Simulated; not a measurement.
# NbRu3: energies, forces and stress near the listed structure

A set of self-consistent runs on NbRu3 under moves of single atoms, random distortions, further strains and shifts, other functionals, to map its energy surface near the listed cell.

Method: DFT PBEsol, scalar-relativistic, plane waves, PAW.

1 further run of the same task is left out (set aside as unsound or not needed).

### Step 1. The system as given

Symmetry: Pm-3m, No. 221, cubic system. The conventional cell has a = 3.880 Å, b = 3.880 Å, c = 3.880 Å, α = 90.00°, β = 90.00°, γ = 90.00°. Around Nb (site symmetry m-3m) lie 12 Ru at 2.74 Å. Ru (site symmetry 4/mmm) has 4 Nb at 2.74 Å and 8 Ru at 2.74 Å as nearest neighbours.

As a file:

```xyz
4
Lattice="3.8800 0.0000 0.0000 0.0000 3.8800 0.0000 0.0000 0.0000 3.8800" Properties=species:S:1:pos:R:3 pbc="T T T"
Nb    0.0000    0.0000    0.0000
Ru    0.0000    1.9400    1.9400
Ru    1.9400    0.0000    1.9400
Ru    1.9400    1.9400    0.0000
```

The structure comes from the Crystallography Open Database.

### Step 2. Random moves and strain, cell strained

The change: strain xx, yy, zz, yz, xz, xy = -3.7, -4.9, -3.1, +1.0, +0.6, -0.8 %; atoms moved by 0.15 Å root mean square, at most 0.20 Å.

The input, input.yaml:

```yaml
crystal:
  lattice:
    - [3.7349268, -0.0315832, 0.024638]
    - [-0.0315832, 3.6909664, 0.0388]
    - [0.024638, 0.0388, 3.7597588]
  atoms:
    - { symbol: Nb, position: [-0.0076984536, -0.0107835052, -0.0122319588] }
    - { symbol: Ru, position: [-0.0192448454, 0.4652860825, 0.5085206186] }
    - { symbol: Ru, position: [0.5313350515, 0.0298402062, 0.4713453608] }
    - { symbol: Ru, position: [0.4956056701, 0.5156572165, 0.0323634021] }
basis:
  ecutwfc: 420
kpoints:
  mp_grid: { grid: [10, 10, 10] }
hamiltonian:
  xc: pbesol
scf:
  occupations: { method: gaussian, width: 0.1 }
output:
  forces: true
  stress: true
  eigenvalues: true
```

The log of the run (excerpt; [...] marks lines left out):

```text
Warning: RAYON_NUM_THREADS=1 ignored (pool sized by the plan → 1); use --threads N
[...]
Pseudopotentials: kind: paw
Pseudopotential: Nb, paw, valence charge 13, recommended cutoff 420 eV (normal), Nb.paw
Pseudopotential: Ru, paw, valence charge 16, recommended cutoff 420 eV (normal), Ru.paw
Functional definition: PBEsol
[...]
Crystal: 4 atoms, lattice volume = 51.818 Å³
Basis set: ecut = 420 eV, 1009 PW (Γ), exchange–correlation on 50×50×54 points (8 copies of the dense FFT grid, shifted against one another)
Bands: 37, of which v1, the nominal top of the filled ones, is band 31 counted from 1 (30 counted from 0)
Symmetry: 1 space group operations
Space group: P1 (ITA 1), of the structure as read, at distance tolerance 3.7e-5 Å
k-points: 504 of 1000 (time reversal used)
[...]
SCF iter   1: F=—  HF=-21944.049165 eV  |F-HF|=—  |Δ(HF+E_count)|=         —  Δρ=1.39e-2  dr2=8.15e-2  ethr=1.77e-3  ⟨swp⟩=5.1  Hψ=67456  notcnv=0
[...]
SCF iter   7: F=-21944.032711 eV  HF=-21944.032711 eV  |F-HF|=8.75e-9  |Δ(HF+E_count)|=   2.57e-8  Δρ=4.17e-6  dr2=1.32e-8  ethr=1.64e-10  ⟨swp⟩=7.3  Hψ=65916  notcnv=0
[...]
SCF converged after 7 iterations
Free energy (F): -21944.032711 eV
[...]
E sigma→0 (E₀):  -21944.024158 eV
Entropy (-TS):   -0.017105 eV (-4.276 meV/atom)
Fermi energy:    24.956647 eV
[...]
--- Forces (eV/Å), atoms counted from 1 ---
  atom   1  Nb     1.35344970    -0.17917231    -0.01900204
  atom   2  Ru     2.49537801     3.11838966    -0.19112192
  atom   3  Ru    -3.36239521    -2.97185861     2.42830154
  atom   4  Ru    -0.48640324     0.03262373    -2.21819312
[...]
--- Stress (GPa, compression-positive) ---
       45.394776      12.695720      -2.901162
       12.695719      48.829460      -8.375653
       -2.901164      -8.375656      42.910625
  P = ⅓ Tr σ = 45.7116 GPa (457.116 kbar)
--- Band table (eV; the first three rows and the last of 504) ---
[...]
```

Run time: 50 s. Hardware: 1 thread of an x86-64 CPU, shared host; peak memory 0.93 GiB.

### Step 3. Another functional, on a distorted cell: PBE

What differs from the listed cell: strain xx, yy, zz, yz, xz, xy = +3.0, +3.0, +3.0, +0.0, +0.0, +0.0 %.

The input, input.yaml:

```yaml
crystal:
  lattice:
    - [3.9974864, 0.0, 0.0]
    - [0.0, 3.9974864, 0.0]
    - [0.0, 0.0, 3.9974864]
  atoms:
    - { symbol: Nb, position: [0.0, 0.0, 0.0] }
    - { symbol: Ru, position: [0.0, 0.5, 0.5] }
    - { symbol: Ru, position: [0.5, 0.0, 0.5] }
    - { symbol: Ru, position: [0.5, 0.5, 0.0] }
basis:
  ecutwfc: 420
kpoints:
  mp_grid: { grid: [12, 12, 12] }
hamiltonian:
  xc: pbe
scf:
  occupations: { method: gaussian, width: 0.1 }
output:
  forces: true
  stress: true
  eigenvalues: true
```

The log of the run (excerpt; [...] marks lines left out):

```text
Warning: RAYON_NUM_THREADS=1 ignored (pool sized by the plan → 1); use --threads N
[...]
[... 3 set-up lines as earlier in the session ...]
Functional definition: PBE
[...]
Crystal: 4 atoms, lattice volume = 63.879 Å³
Basis set: ecut = 420 eV, 1237 PW (Γ), exchange–correlation on 54×54×54 points (8 copies of the dense FFT grid, shifted against one another)
Bands: 37, of which v1, the nominal top of the filled ones, is band 31 counted from 1 (30 counted from 0)
Symmetry: 48 space group operations
Space group: Pm-3m (ITA 221), of the structure as read, at distance tolerance 4.0e-5 Å
k-points: 84 of 1728
[...]
SCF iter   1: F=—  HF=-22188.610921 eV  |F-HF|=—  |Δ(HF+E_count)|=         —  Δρ=7.29e-3  dr2=2.09e-2  ethr=1.77e-3  ⟨swp⟩=4.5  Hψ=9727  notcnv=0
[...]
SCF iter   7: F=-22188.610132 eV  HF=-22188.610132 eV  |F-HF|=2.66e-10  |Δ(HF+E_count)|=   1.96e-8  Δρ=2.50e-6  dr2=2.85e-9  ethr=1.64e-10  ⟨swp⟩=6.8  Hψ=10193  notcnv=0
[...]
SCF converged after 7 iterations
Free energy (F): -22188.610132 eV
[...]
E sigma→0 (E₀):  -22188.598293 eV
Entropy (-TS):   -0.023677 eV (-5.919 meV/atom)
Fermi energy:    19.462776 eV
[...]
--- Forces (eV/Å), atoms counted from 1 ---
  atom   1  Nb    -0.00000000    -0.00000000    -0.00000000
  atom   2  Ru     0.00000000     0.00000000    -0.00000000
  atom   3  Ru     0.00000000    -0.00000000     0.00000000
  atom   4  Ru     0.00000000     0.00000000    -0.00000000
[...]
--- Stress (GPa, compression-positive) ---
      -17.602931      -0.000000       0.000000
       -0.000000     -17.602931       0.000000
        0.000000       0.000000     -17.602931
  P = ⅓ Tr σ = -17.6029 GPa (-176.029 kbar)
--- Band table (eV; the first three rows and the last of 84) ---
[...]
```

Run time: 5.9 s. Hardware: 1 thread of an x86-64 CPU, shared host; peak memory 0.49 GiB.

### Step 4. Random moves and strain, cell strained

The change: strain xx, yy, zz, yz, xz, xy = -2.2, -4.9, -2.3, +0.4, +2.0, +0.5 %; atoms moved by 0.06 Å root mean square, at most 0.08 Å.

The input, input.yaml:

```yaml
crystal:
  lattice:
    - [3.792894, 0.020758, 0.0776]
    - [0.020758, 3.6915096, 0.0140068]
    - [0.0776, 0.0140068, 3.7894796]
  atoms:
    - { symbol: Nb, position: [0.0017551546, 0.0031726804, -0.0110360825] }
    - { symbol: Ru, position: [-0.0110773196, 0.4950618557, 0.517556701] }
    - { symbol: Ru, position: [0.5120335052, -0.0083608247, 0.4935412371] }
    - { symbol: Ru, position: [0.4972860825, 0.5101237113, -6.18557e-05] }
basis:
  ecutwfc: 420
kpoints:
  mp_grid: { grid: [10, 10, 10] }
hamiltonian:
  xc: pbesol
scf:
  occupations: { method: gaussian, width: 0.1 }
output:
  forces: true
  stress: true
  eigenvalues: true
```

The log of the run (excerpt; [...] marks lines left out):

```text
Warning: RAYON_NUM_THREADS=1 ignored (pool sized by the plan → 1); use --threads N
[...]
[... 4 set-up lines as earlier in the session ...]
[...]
Crystal: 4 atoms, lattice volume = 53.034 Å³
Basis set: ecut = 420 eV, 1039 PW (Γ), exchange–correlation on 54×50×54 points (8 copies of the dense FFT grid, shifted against one another)
Bands: 37, of which v1, the nominal top of the filled ones, is band 31 counted from 1 (30 counted from 0)
[... 1 set-up line as earlier in the session ...]
Space group: P1 (ITA 1), of the structure as read, at distance tolerance 3.8e-5 Å
k-points: 504 of 1000 (time reversal used)
[...]
SCF iter   1: F=—  HF=-21944.970898 eV  |F-HF|=—  |Δ(HF+E_count)|=         —  Δρ=1.09e-2  dr2=5.66e-2  ethr=1.77e-3  ⟨swp⟩=5.1  Hψ=66300  notcnv=0
[...]
SCF iter   7: F=-21944.960464 eV  HF=-21944.960464 eV  |F-HF|=2.88e-9  |Δ(HF+E_count)|=   1.93e-8  Δρ=2.84e-6  dr2=4.72e-9  ethr=1.64e-10  ⟨swp⟩=7.0  Hψ=65516  notcnv=0
[...]
SCF converged after 7 iterations
Free energy (F): -21944.960464 eV
[...]
E sigma→0 (E₀):  -21944.951626 eV
Entropy (-TS):   -0.017675 eV (-4.419 meV/atom)
Fermi energy:    24.224512 eV
[...]
--- Forces (eV/Å), atoms counted from 1 ---
  atom   1  Nb     0.13448652    -0.03773652     0.70917992
  atom   2  Ru     0.84852001     0.14322602    -1.25322441
  atom   3  Ru    -0.79084222     0.50163156     0.17935113
  atom   4  Ru    -0.19215089    -0.60711476     0.36470703
[...]
--- Stress (GPa, compression-positive) ---
       25.590062      -3.073812      -9.626328
       -3.073812      31.539353      -2.170341
       -9.626329      -2.170341      25.985640
  P = ⅓ Tr σ = 27.7050 GPa (277.050 kbar)
--- Band table (eV; the first three rows and the last of 504) ---
[...]
```

Run time: 50 s. Hardware: 1 thread of an x86-64 CPU, shared host; peak memory 0.95 GiB.

### Step 5. One atom moved

Against the listed cell: atom 1 (Nb) moved by 0.04 Å.

The input, input.yaml:

```yaml
crystal:
  lattice:
    - [3.88, 0.0, 0.0]
    - [0.0, 3.88, 0.0]
    - [0.0, 0.0, 3.88]
  atoms:
    - { symbol: Nb, position: [0.0115979381, 0.0, 0.0] }
    - { symbol: Ru, position: [0.0, 0.5, 0.5] }
    - { symbol: Ru, position: [0.5, 0.0, 0.5] }
    - { symbol: Ru, position: [0.5, 0.5, 0.0] }
basis:
  ecutwfc: 420
kpoints:
  mp_grid: { grid: [10, 10, 10] }
hamiltonian:
  xc: pbesol
scf:
  occupations: { method: gaussian, width: 0.1 }
output:
  forces: true
  stress: true
  eigenvalues: true
```

The log of the run (excerpt; [...] marks lines left out):

```text
Warning: RAYON_NUM_THREADS=1 ignored (pool sized by the plan → 1); use --threads N
[...]
[... 4 set-up lines as earlier in the session ...]
[...]
Crystal: 4 atoms, lattice volume = 58.411 Å³
Basis set: ecut = 420 eV, 1189 PW (Γ), exchange–correlation on 54×54×54 points (8 copies of the dense FFT grid, shifted against one another)
Bands: 37, of which v1, the nominal top of the filled ones, is band 31 counted from 1 (30 counted from 0)
Symmetry: 8 space group operations
Space group: P4mm (ITA 99), of the structure as read, at distance tolerance 3.9e-5 Å
k-points: 126 of 1000 (time reversal used)
[...]
SCF iter   1: F=—  HF=-21945.439381 eV  |F-HF|=—  |Δ(HF+E_count)|=         —  Δρ=1.03e-2  dr2=6.77e-2  ethr=1.77e-3  ⟨swp⟩=5.1  Hψ=15719  notcnv=0
[...]
SCF iter   6: F=-21945.431286 eV  HF=-21945.431286 eV  |F-HF|=1.08e-8  |Δ(HF+E_count)|=   2.03e-7  Δρ=8.49e-6  dr2=3.12e-8  ethr=1.64e-10  ⟨swp⟩=5.9  Hψ=20326  notcnv=0
[...]
SCF converged after 6 iterations
Free energy (F): -21945.431286 eV
[...]
E sigma→0 (E₀):  -21945.418358 eV
Entropy (-TS):   -0.025856 eV (-6.464 meV/atom)
Fermi energy:    21.558787 eV
[...]
--- Forces (eV/Å), atoms counted from 1 ---
  atom   1  Nb    -0.30646043     0.00000000     0.00000000
  atom   2  Ru    -0.00087440     0.00000000     0.00000000
  atom   3  Ru     0.15366700    -0.00000000     0.00000000
  atom   4  Ru     0.15366700    -0.00000000     0.00000000
[...]
--- Stress (GPa, compression-positive) ---
       -6.143336      -0.000000       0.000000
       -0.000000      -6.131623       0.000000
        0.000000       0.000000      -6.131623
  P = ⅓ Tr σ = -6.1355 GPa (-61.355 kbar)
--- Band table (eV; the first three rows and the last of 126) ---
[...]
```

Run time: 13 s. Hardware: 1 thread of an x86-64 CPU, shared host; peak memory 0.52 GiB.

### Step 6. A single atom displaced

What differs from the listed cell: atom 3 (Ru) moved by 0.37 Å.

Changes to input.yaml since step 5:

```diff
@@ -6,5 +6,5 @@
   atoms:
-    - { symbol: Nb, position: [0.0115979381, 0.0, 0.0] }
+    - { symbol: Nb, position: [0.0, 0.0, 0.0] }
     - { symbol: Ru, position: [0.0, 0.5, 0.5] }
-    - { symbol: Ru, position: [0.5, 0.0, 0.5] }
+    - { symbol: Ru, position: [0.5013505155, 0.0386597938, 0.5885695876] }
     - { symbol: Ru, position: [0.5, 0.5, 0.0] }
```

The log of the run (excerpt; [...] marks lines left out):

```text
Warning: RAYON_NUM_THREADS=1 ignored (pool sized by the plan → 1); use --threads N
[...]
[... 4 set-up lines as earlier in the session ...]
[...]
Crystal: 4 atoms, lattice volume = 58.411 Å³
Basis set: ecut = 420 eV, 1189 PW (Γ), exchange–correlation on 54×54×54 points (8 copies of the dense FFT grid, shifted against one another)
Bands: 37, of which v1, the nominal top of the filled ones, is band 31 counted from 1 (30 counted from 0)
[... 1 set-up line as earlier in the session ...]
Space group: P1 (ITA 1), of the structure as read, at distance tolerance 3.9e-5 Å
k-points: 504 of 1000 (time reversal used)
[...]
SCF iter   1: F=—  HF=-21944.858453 eV  |F-HF|=—  |Δ(HF+E_count)|=         —  Δρ=1.27e-2  dr2=8.98e-2  ethr=1.77e-3  ⟨swp⟩=5.2  Hψ=62272  notcnv=0
[...]
SCF iter   6: F=-21944.846732 eV  HF=-21944.846732 eV  |F-HF|=3.93e-8  |Δ(HF+E_count)|=   3.08e-7  Δρ=1.24e-5  dr2=7.61e-8  ethr=1.64e-10  ⟨swp⟩=6.7  Hψ=83337  notcnv=0
[...]
SCF converged after 6 iterations
Free energy (F): -21944.846732 eV
[...]
E sigma→0 (E₀):  -21944.836165 eV
Entropy (-TS):   -0.021134 eV (-5.284 meV/atom)
Fermi energy:    21.603592 eV
[...]
--- Forces (eV/Å), atoms counted from 1 ---
  atom   1  Nb     0.03369687    -0.14149966     1.43682857
  atom   2  Ru     0.03019415     0.61894872     0.23008512
  atom   3  Ru    -0.06773575    -1.48755990    -3.24144026
  atom   4  Ru     0.00384554     1.01009720     1.57454690
[...]
--- Stress (GPa, compression-positive) ---
        3.725589       0.074649       0.171853
        0.074649       1.378515       5.916684
        0.171853       5.916688       1.155096
  P = ⅓ Tr σ = 2.0864 GPa (20.864 kbar)
--- Band table (eV; the first three rows and the last of 504) ---
[...]
```

Run time: 52 s. Hardware: 1 thread of an x86-64 CPU, shared host; peak memory 1 GiB.

### Step 7. A change within the space group

Against the listed cell: strain xx, yy, zz, yz, xz, xy = -1.1, -1.1, -1.1, +0.0, +0.0, +0.0 %.

The input, input.yaml:

```yaml
crystal:
  lattice:
    - [3.837514, 0.0, 0.0]
    - [0.0, 3.837514, 0.0]
    - [0.0, 0.0, 3.837514]
  atoms:
    - { symbol: Nb, position: [0.0, 0.0, 0.0] }
    - { symbol: Ru, position: [0.0, 0.5, 0.5] }
    - { symbol: Ru, position: [0.5, 0.0, 0.5] }
    - { symbol: Ru, position: [0.5, 0.5, 0.0] }
basis:
  ecutwfc: 420
kpoints:
  mp_grid: { grid: [12, 12, 12] }
hamiltonian:
  xc: pbesol
scf:
  occupations: { method: gaussian, width: 0.1 }
output:
  forces: true
  stress: true
  eigenvalues: true
```

The log of the run (excerpt; [...] marks lines left out):

```text
Warning: RAYON_NUM_THREADS=1 ignored (pool sized by the plan → 1); use --threads N
[...]
[... 4 set-up lines as earlier in the session ...]
[...]
Crystal: 4 atoms, lattice volume = 56.513 Å³
Basis set: ecut = 420 eV, 1141 PW (Γ), exchange–correlation on 54×54×54 points (8 copies of the dense FFT grid, shifted against one another)
Bands: 37, of which v1, the nominal top of the filled ones, is band 31 counted from 1 (30 counted from 0)
[... 1 set-up line as earlier in the session ...]
Space group: Pm-3m (ITA 221), of the structure as read, at distance tolerance 3.8e-5 Å
k-points: 84 of 1728
[...]
SCF iter   1: F=—  HF=-21945.474821 eV  |F-HF|=—  |Δ(HF+E_count)|=         —  Δρ=1.02e-2  dr2=5.24e-2  ethr=1.77e-3  ⟨swp⟩=5.0  Hψ=10534  notcnv=0
[...]
SCF iter   6: F=-21945.467097 eV  HF=-21945.467097 eV  |F-HF|=1.25e-8  |Δ(HF+E_count)|=   2.51e-7  Δρ=8.67e-6  dr2=3.30e-8  ethr=1.64e-10  ⟨swp⟩=6.0  Hψ=13626  notcnv=0
[...]
SCF converged after 6 iterations
Free energy (F): -21945.467097 eV
[...]
E sigma→0 (E₀):  -21945.457560 eV
Entropy (-TS):   -0.019075 eV (-4.769 meV/atom)
Fermi energy:    22.422585 eV
[...]
--- Forces (eV/Å), atoms counted from 1 ---
  atom   1  Nb     0.00000000    -0.00000000    -0.00000000
  atom   2  Ru     0.00000000     0.00000000     0.00000000
  atom   3  Ru     0.00000000    -0.00000000     0.00000000
  atom   4  Ru     0.00000000    -0.00000000    -0.00000000
[...]
--- Stress (GPa, compression-positive) ---
        3.214272      -0.000000       0.000000
        0.000000       3.214272       0.000000
        0.000000       0.000000       3.214272
  P = ⅓ Tr σ = 3.2143 GPa (32.143 kbar)
--- Band table (eV; the first three rows and the last of 84) ---
[...]
```

It took 5.6 s on 1 thread of an x86-64 CPU, shared host; peak memory 0.45 GiB.

### Step 8. All points side by side

| step | case | energy (meV/atom) | pressure (GPa) | largest force (eV/Å) | gap on the mesh (eV) |
| --- | --- | --- | --- | --- | --- |
| 2 | random moves and strain, cell strained | +0.0 | 45.7 | 5.10 | 0.00 |
| 3 | another functional, on a distorted cell: PBE | n/a | -17.6 | 0.00 | 0.00 |
| 4 | random moves and strain, cell strained | -231.9 | 27.7 | 1.52 | 0.00 |
| 5 | one atom moved | -348.5 | -6.1 | 0.31 | 0.00 |
| 6 | a single atom displaced | -203.0 | 2.1 | 3.57 | 0.00 |
| 7 | a change within the space group | -358.4* | 3.2 | 0.00 | 0.00 |

Energies are counted from step 2, with the smearing taken to zero; a star marks another k mesh, which can shift energies by itself, so starred rows don't rank against the others. Other atoms or functionals have another zero of energy (n/a). A gap of 0.00 means none on the mesh at this level.

**Reading.** Among the distorted cells of the listed formula and level the largest force, 5.10 eV/Å, acts on Ru3 in step 2. The distorted cells of the listed formula and level show no gap on the mesh.
